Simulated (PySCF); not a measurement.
# AsH3 (arsine) at r2SCAN/cc-pVTZ

What is the vertical singlet–triplet gap of AsH3 (arsine) at r2SCAN/cc-pVTZ? 

Program for the calculation: PySCF 2.14.0.

1 further run of the same task is left out (set aside as unsound or not needed). Runs told in other sessions of the task aren't counted.

**Measured values to compare with.**

From NIST CCCBDB, for the gas: dipole moment 0.2 D.

The runs below are set against these values where they give the same quantity.

### 1 Starting point

AsH3 has 4 atoms, charge 0, and is taken as a singlet. As SMILES, `[AsH3]`. Geometry: relaxed at PBE0-D4/def2-TZVP.

Bond lengths: As1–H2 1.522 Å, As1–H3 1.522 Å, As1–H4 1.522 Å. Angles: H2–As1–H3 92.0°, H2–As1–H4 92.0°, H3–As1–H4 92.0°.

### 2 The energy at r2SCAN/cc-pVTZ

Input file calc.py:

```python
from pyscf import gto, dft

molecule = gto.M(
    atom='As -0.215800 0.487600 -0.346000; H 0.349900 0.630300 1.059400; H -1.068000 -0.705500 0.061100; H 0.933900 -0.412500 -0.774500',
    charge=0,
    max_memory=1860,
    basis='cc-pvtz',
    verbose=3,
)

ks = dft.RKS(molecule)
ks.xc = 'r2scan'
ks.conv_tol = 1e-10
ks.grids.level = 5
ks.kernel()
if not ks.converged:
    ks = ks.newton().run(ks.mo_coeff, ks.mo_occ)

e_final = ks.e_tot
print('Final energy', e_final)
```

Launch:

```sh
$ OMP_NUM_THREADS=1 python calc.py
```

Log:

```text
converged SCF energy = -2237.69097532751
Final energy -2237.6909753275127
```

It took 12 s on 1 thread of Arm Neoverse V2, shared host; peak memory 0.46 GiB.

### 3 The triplet

Input file geometry.xyz:

```xyz
4

As    -0.215800     0.487600    -0.346000
H      0.349900     0.630300     1.059400
H     -1.068000    -0.705500     0.061100
H      0.933900    -0.412500    -0.774500
```

Input file job.py:

```python
from pyscf import gto, dft

system = gto.M(
    atom='geometry.xyz',
    basis='cc-pvtz',
    max_memory=1860,
    verbose=3,
    spin=2,
    charge=0,
)

myscf = dft.UKS(system, xc='r2scan')
myscf.conv_tol = 1e-10
myscf.grids.level = 5
myscf.kernel()
if not myscf.converged:
    myscf = myscf.newton().run(myscf.mo_coeff, myscf.mo_occ)

e_final = myscf.e_tot
print('E(%s) = %.9f' % ('R2SCAN', e_final))
```

Launch:

```sh
$ OMP_NUM_THREADS=1 python job.py
```

Log:

```text
WARN: HOMO -0.0340255992890837 >= LUMO -0.30114272733377

WARN: HOMO -0.0561010699043543 >= LUMO -0.245278409833505

WARN: HOMO -0.0541313430239114 >= LUMO -0.227459834529975

WARN: HOMO -0.0608135905528977 >= LUMO -0.231781122037832

WARN: HOMO -0.0602083288736495 >= LUMO -0.228591847614157

WARN: HOMO -0.0598131215952886 >= LUMO -0.227828876012368

WARN: HOMO -0.0599270176647329 >= LUMO -0.227862058098865

WARN: HOMO -0.0599742061591897 >= LUMO -0.227875933900681

WARN: HOMO -0.0600029625387579 >= LUMO -0.227891679512655

WARN: HOMO -0.0600303574511116 >= LUMO -0.227891177085767

WARN: HOMO -0.0601046485103796 >= LUMO -0.227898556317737

WARN: HOMO -0.0600630462594127 >= LUMO -0.227894865945154

WARN: HOMO -0.060043159519652 >= LUMO -0.227896207752189

WARN: HOMO -0.0600421226228152 >= LUMO -0.227890263543165

WARN: HOMO -0.0600398937019282 >= LUMO -0.22789463349834

WARN: HOMO -0.0600381526489517 >= LUMO -0.22789400743053

WARN: HOMO -0.0600384144389192 >= LUMO -0.227894287133821

converged SCF energy = -2237.47594562641  <S^2> = 2.0086854  2S+1 = 3.0057847
E(R2SCAN) = -2237.475945626
```

It took 38 s on 1 thread of Arm Neoverse V2, shared host; peak memory 0.45 GiB.

### 4 Summary of results

Level: r2SCAN/cc-pVTZ.

| quantity | value |
| --- | --- |
| singlet: total energy | -2237.69098 Eh |
| singlet: dipole moment | 0.40 D |
| singlet: HOMO energy | -7.00 eV |
| singlet: LUMO energy | 0.03 eV |
| singlet: HOMO–LUMO gap | 7.03 eV |
| triplet: total energy | -2237.47595 Eh |
| triplet: dipole moment | 0.14 D |
| triplet: HOMO energy (highest over α and β) | -1.63 eV |
| triplet: ⟨S²⟩ | 2.009 |
| vertical energy of the triplet above the singlet | 5.851 eV |

What this shows: At this shape the triplet lies 5.85 eV (135 kcal/mol) above the singlet. At r2SCAN/cc-pVTZ: The measured dipole moment is 0.20 D (NIST CCCBDB); the computed value is 0.20 D (100 %) too high.
